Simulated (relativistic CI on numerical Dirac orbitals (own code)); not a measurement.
# Cm XXVI (Cm²⁵⁺): levels and lines

Aim: the low levels of Cm²⁵⁺, their labels and the strongest lines; further runs change one setting each.

The numbers are computed with relativistic CI on numerical Dirac orbitals (own code) version 4 (Dirac-Coulomb-Breit CI, KLI orbitals optimised for each configuration, model QED (radiative potential, 1s self-energy scaled to tabulated hydrogen-like ionisation energies)), except any that are marked as measured or tabulated.

### Step 1. Starting point

- ion: Cm²⁵⁺ (Cm XXVI)
- nuclear charge: 96
- electrons: 71
- isotope: A = 247
- first configuration typed: [Xe] 4f14 5d3

Outer shells as boxes (Hund's rule):

first configuration typed
```
[Xe] core
4f [↑↓][↑↓][↑↓][↑↓][↑↓][↑↓][↑↓]
5d [↑ ][↑ ][↑ ][  ][  ]
```

### Step 2. The main run

Input settings:

```ini
atom Cm  Z=96  charge=25  electrons=71
nucleus A=247  rms_radius_fm=5.8153
hamiltonian dirac-coulomb  breit=on  qed=on  c_scale=1
orbitals kli  potential=per-configuration
slater_scale 1
correlation none
mixing on
configurations
  [Xe] 4f14 5d3
  [Xe] 4f14 5d2 5f
  [Kr] 4d10 4f14 5s2 5p5 5d4
  [Xe] 4f14 5d2 6s
  [Xe] 4f14 5d2 5g
  [Kr] 4d10 4f14 5s 5p6 5d4
  [Xe] 4f14 5d2 6p
  [Xe] 4f14 5d 5f 6s
  [Kr] 4d10 4f14 5s 5p6 5d3 5f
  [Xe] 4f14 5d 6s 6p
  [Xe] 4f14 5d 5f2
  [Xe] 4f14 5f3
  [Xe] 4f14 5f2 6s
  [Xe] 4f14 5f2 5g
  [Xe] 4f14 5f2 6p
  [Xe] 4f14 5d 6s2
  [Xe] 4f14 5f 6s2
  [Xe] 4f14 5g 6s2
  [Xe] 4f14 6s2 6p
  [Xe] 4f14 5d 5g2
  [Xe] 4f14 5f 5g2
  [Xe] 4f14 5g2 6s
  [Xe] 4f14 5g3
  [Xe] 4f14 5g2 6p
  [Kr] 4d10 4f14 5p6 5d5
  [Kr] 4d10 4f14 5p5 5d6
  [Xe] 4f14 5d 5f 6p
  [Xe] 4f14 5f 6s 6p
  [Xe] 4f14 5f 5g 6p
  [Xe] 4f14 5f 6p2
end
```

Run with:

```console
$ python run_levels.py task.json out
```

One command runs all members of the session, one after another, from task.json.

The program writes no log. Results of the run, from its result record (rounded, main fields):

```text
{
  "status": "converged",
  "levels [i, E_cm, J2, conf, term, w_term, jj, w_jj, g, tau_s]": [
    [0, 0, 3, "5s2 5p6 5d3", "4F", 0.4655, "5d3/2^3", 0.9776, 0.7119, "-"],
    [1, 98459.028, 5, "5s2 5p6 5d3", "4F", 0.8283, "5d3/2^2 5d5/2", 0.9862, 1.058, 4.306e-05],
    [2, 109791.31, 3, "5s2 5p6 5d3", "4P", 0.3888, "5d3/2^2 5d5/2", 0.9826, 1.191, 5.399e-05],
    [3, 119826.45, 7, "5s2 5p6 5d3", "2G", 0.4771, "5d3/2^2 5d5/2", 0.9591, 1.053, 0.006031],
    [4, 120083.13, 1, "5s2 5p6 5d3", "4P", 0.5852, "5d3/2^2 5d5/2", 0.9942, 1.84, 0.000141],
    [5, 121981.7, 9, "5s2 5p6 5d3", "2H", 0.4442, "5d3/2^2 5d5/2", 0.9873, 1.049, 13.88],
    [6, 163684.58, 5, "5s2 5p6 5d3", "2D", 0.3987, "5d3/2^2 5d5/2", 0.9319, 1.275, 0.000324],
    [7, 215533.53, 7, "5s2 5p6 5d3", "4F", 0.6329, "5d3/2 5d5/2^2", 0.9766, 1.115, 2.289e-05],
    [8, 225829.34, 9, "5s2 5p6 5d3", "4F", 0.5143, "5d3/2 5d5/2^2", 0.9693, 1.139, 3.963e-05],
    [9, 231902.93, 3, "5s2 5p6 5d3", "4P", 0.4058, "5d3/2 5d5/2^2", 0.9916, 1.123, 1.905e-05],
    [10, 237632.09, 1, "5s2 5p6 5d3", "2P", 0.5849, "5d3/2 5d5/2^2", 0.994, 1.492, 2.947e-05],
    [11, 241758.1, 5, "5s2 5p6 5d3", "2D", 0.3907, "5d3/2 5d5/2^2", 0.9326, 1.275, 3.718e-05],
    [12, 246688.22, 11, "5s2 5p6 5d3", "2H", 0.9982, "5d3/2 5d5/2^2", 0.9982, 1.089, 9.445e-05],
    [13, 257913.5, 5, "5s2 5p6 5d3", "2D", 0.448, "5d3/2 5d5/2^2", 0.97, 1.103, 5.973e-05],
    [14, 261338.06, 7, "5s2 5p6 5d3", "2F", 0.7977, "5d3/2 5d5/2^2", 0.9798, 1.095, 7.299e-05],
    [15, 295820.09, 3, "5s2 5p6 5d3", "2D", 0.7463, "5d3/2 5d5/2^2", 0.9307, 0.9141, 3.442e-05],
    [16, 341161.08, 9, "5s2 5p6 5d3", "2G", 0.5101, "5d5/2^3", 0.9792, 1.16, 1.895e-05],
    [17, 365536.41, 3, "5s2 5p6 5d3", "2D", 0.4736, "5d5/2^3", 0.935, 1.115, 1.796e-05],
    [18, 385645.45, 5, "5s2 5p6 5d3", "2D", 0.6032, "5d5/2^3", 0.9557, 1.165, 1.42e-05],
    [19, 895948.82, 3, "5s2 5p5 5d4", "4P*", 0.2139, "5p3/2^3 5d3/2^4", 0.9182, 1.495, 2.848e-10],
    [20, 974658, 5, "5s2 5p5 5d4", "6D*", 0.3203, "5p3/2^3 5d3/2^3 5d5/2", 0.915, 1.522, 2.518e-10],
    [21, 994371.34, 7, "5s2 5p5 5d4", "6D*", 0.2561, "5p3/2^3 5d3/2^3 5d5/2", 0.8469, 1.347, 2.468e-10],
    [22, 995779.94, 1, "5s2 5p5 5d4", "4P*", 0.288, "5p3/2^3 5d3/2^3 5d5/2", 0.9436, 1.865, 9.867e-11],
    [23, 998424.22, 9, "5s2 5p5 5d4", "4F*", 0.2994, "5p3/2^3 5d3/2^3 5d5/2", 0.8914, 1.255, 3.423e-10],
    [24, 1001836.2, 3, "5s2 5p5 5d4", "2D*", 0.2621, "5p3/2^3 5d3/2^3 5d5/2", 0.9308, 1.273, 2.58e-10],
    "... 175 more rows left out ..."
  ],
  "lines, the strongest and those to the lowest levels [upper, lower, type, S_au, A_per_s, branching]": [
    [1, 0, "M1", 5.412, 2.322e+04, 1],
    [2, 0, "M1", 2.071, 1.848e+04, 0.9977],
    [4, 0, "M1", 0.2979, 6957, 0.9806],
    [6, 0, "M1", 0.1128, 2224, 0.7205],
    [7, 1, "M1", 6.583, 3.562e+04, 0.8153],
    [9, 1, "M1", 0.8942, 1.433e+04, 0.273],
    [9, 2, "M1", 2.57, 3.156e+04, 0.6014],
    [11, 1, "M1", 0.2098, 2775, 0.1032],
    [11, 2, "M1", 1.731, 1.788e+04, 0.665],
    [14, 1, "M1", 0.07043, 1026, 0.07489],
    [15, 1, "M1", 0.1156, 5995, 0.2064],
    [15, 2, "M1", 0.07576, 3289, 0.1132],
    [143, 0, "E1", 1.926, 2.479e+12, 0.9696],
    [151, 0, "E1", 2.897, 2.602e+12, 0.9424],
    [160, 5, "E1", 1.632, 6.864e+11, 0.6233],
    [177, 12, "E1", 2.043, 5.839e+11, 0.5943],
    [194, 1, "E1", 2.476, 1.683e+12, 0.5367],
    [194, 3, "E1", 1.813, 1.177e+12, 0.3752]
  ],
  "n_levels_all": 2447,
  "total_energy [Ha]": -31013.084052,
  "configurations [conf, odd, states, E_av_cm, breit_Ha, qed_Ha, corr_Ha]": [
    ["5s2 5p6 5d3", 0, 120, 225217, 43.86, 31.23, "-"],
    ["5s2 5p6 5d2 5f", 1, 630, 1.42877e+06, 43.84, 31.23, "-"],
    ["5s2 5p5 5d4", 1, 1260, 1.4645e+06, 43.83, 31.22, "-"],
    ["5s2 5p6 5d2 6s", 0, 90, 1.45315e+06, 43.86, 31.24, "-"],
    ["5s2 5p6 5d2 5g", 0, 810, 2.47659e+06, 43.84, 31.23, "-"],
    ["5s 5p6 5d4", 0, 420, 2.57174e+06, 43.83, 31.19, "-"],
    ["5s2 5p6 5d2 6p", 1, 270, 1.90597e+06, 43.86, 31.23, "-"],
    ["5s2 5p6 5d 5f 6s", 1, 280, 2.66759e+06, 43.84, 31.24, "-"],
    ["5s 5p6 5d3 5f", 1, 3360, 3.76862e+06, 43.82, 31.19, "-"],
    ["5s2 5p6 5d 6s 6p", 1, 120, 3.14646e+06, 43.86, 31.25, "-"],
    ["5s2 5p6 5d 5f2", 0, 910, 2.64381e+06, 43.83, 31.23, "-"],
    ["5s2 5p6 5f3", 1, 364, 3.87035e+06, 43.81, 31.23, "-"],
    ["5s2 5p6 5f2 6s", 0, 182, 3.89354e+06, 43.83, 31.24, "-"],
    ["5s2 5p6 5f2 5g", 0, 1638, 4.90561e+06, 43.81, 31.23, "-"],
    "... 16 more rows left out ..."
  ],
  "radial 5s2 5p6 5d3 [Ha, bohr]": {"<r^-3>(5d)": 112.55, "<r^1>(5d)": 0.70744, "<r^2>(5d)": 0.56201, "<r^4>(5d)": 0.43983, "F2(5d,5d)": 0.67352, "F4(5d,5d)": 0.46615, "zeta(5d)": 0.21135},
  "radial 5s2 5p6 5d2 5f [Ha, bohr]": {"<r^-3>(5d)": 112.75, "<r^1>(5d)": 0.70718, "<r^2>(5d)": 0.56169, "<r^4>(5d)": 0.43964, "F2(5d,5d)": 0.67354, "F4(5d,5d)": 0.4661, "zeta(5d)": 0.21222, "<r^-3>(5f)": 21.632, "<r^1>(5f)": 0.77872, "<r^2>(5f)": 0.68686, "<r^4>(5f)": 0.67835, "<r^6>(5f)": 0.8774, "F2(5d,5f)": 0.6261, "F4(5d,5f)": 0.42762, "G1(5d,5f)": 0.77575, "G3(5d,5f)": 0.49765, "G5(5d,5f)": 0.36376, "zeta(5f)": 0.032712},
  "ionisation_energy [eV]": 688.846
}
```

It took 5.6 s on 1 thread of AMD EPYC 7R43 (Zen 3), shared host.

The lowest levels, by name:

| level | energy (cm⁻¹) | LS purity (%) | jj purity (%) | radiative lifetime (s) |
| --- | --- | --- | --- | --- |
| 5d3 [5d3/2^3] J=3/2 | 0.0 | 47 | 98 | - |
| 5d3 4F5/2 | 98459 | 83 | 99 | 4.3e-05 |
| 5d3 [5d3/2^2 5d5/2] J=3/2 | 109791 | 39 | 98 | 5.4e-05 |
| 5d3 [5d3/2^2 5d5/2] J=7/2 | 119826 | 48 | 96 | 0.006 |
| 5d3 [5d3/2^2 5d5/2] J=1/2 | 120083 | 59 | 99 | 0.00014 |
| 5d3 [5d3/2^2 5d5/2] J=9/2 | 121982 | 44 | 99 | 14 |
| 5d3 [5d3/2^2 5d5/2] J=5/2 (ii) | 163685 | 40 | 93 | 0.00032 |
| 5d3 [5d3/2 5d5/2^2] J=7/2 | 215534 | 63 | 98 | 2.3e-05 |
| 5d3 [5d3/2 5d5/2^2] J=9/2 | 225829 | 51 | 97 | 4e-05 |
| 5d3 [5d3/2 5d5/2^2] J=3/2 | 231903 | 41 | 99 | 1.9e-05 |
| 5d3 [5d3/2 5d5/2^2] J=1/2 | 237632 | 58 | 99 | 2.9e-05 |
| 5d3 [5d3/2 5d5/2^2] J=5/2 | 241758 | 39 | 93 | 3.7e-05 |
| 5d3 2H11/2 | 246688 | 100 | 100 | 9.4e-05 |
| 5d3 [5d3/2 5d5/2^2] J=5/2 (ii) | 257913 | 45 | 97 | 6e-05 |

Where the configurations lie:

| configuration | levels among the lowest 60 | parity | lowest (eV) | highest (eV) |
| --- | --- | --- | --- | --- |
| 5d3 | 19 | even | 0.00 | 47.81 |
| 5p5 5d4 | 41 | odd | 111.08 | 145.34 |

Strongest E1 lines among the lowest 200 of 2447 levels, by gA:

| upper | lower | wavelength (nm) | A (1/s) |
| --- | --- | --- | --- |
| 5d2 5f [5d3/2^2 5f5/2] J=5/2° | 5d3 [5d3/2^3] J=3/2 | 7.217 | 2.6e+12 |
| 5d2 5f 4G°7/2 + 2F° (ii) | 5d3 4F5/2 | 7.195 | 1.68e+12 |
| 5d2 5f [5d3/2^2 5f5/2] J=3/2° | 5d3 [5d3/2^3] J=3/2 | 7.328 | 2.48e+12 |
| 5d2 5f 4G°7/2 + 2F° (ii) | 5d3 [5d3/2^2 5d5/2] J=7/2 | 7.308 | 1.18e+12 |
| 5d2 5f 2H°11/2 | 5d3 2H11/2 | 8.391 | 5.84e+11 |
| 5d2 5f 2G°9/2 + 4F° (iii) | 5d3 [5d3/2^2 5d5/2] J=9/2 | 7.839 | 6.86e+11 |
| 5d2 5f 2D°5/2 + 4G° (iii) | 5d3 4F5/2 | 7.262 | 1.07e+12 |
| 5d2 5f [5d3/2 5d5/2 5f5/2] J=3/2° (iii) | 5d3 [5d3/2^2 5d5/2] J=3/2 | 7.242 | 1.54e+12 |
| 5d2 5f [5d3/2 5d5/2 5f7/2] J=9/2° (iv) | 5d3 [5d3/2 5d5/2^2] J=9/2 | 8.113 | 5.12e+11 |
| 5p5 5d4 2F°5/2 + 5d2 5f 2D° (vii) | 5d3 [5d3/2^3] J=3/2 | 7.159 | 8.25e+11 |

[end of part 1 of 2]
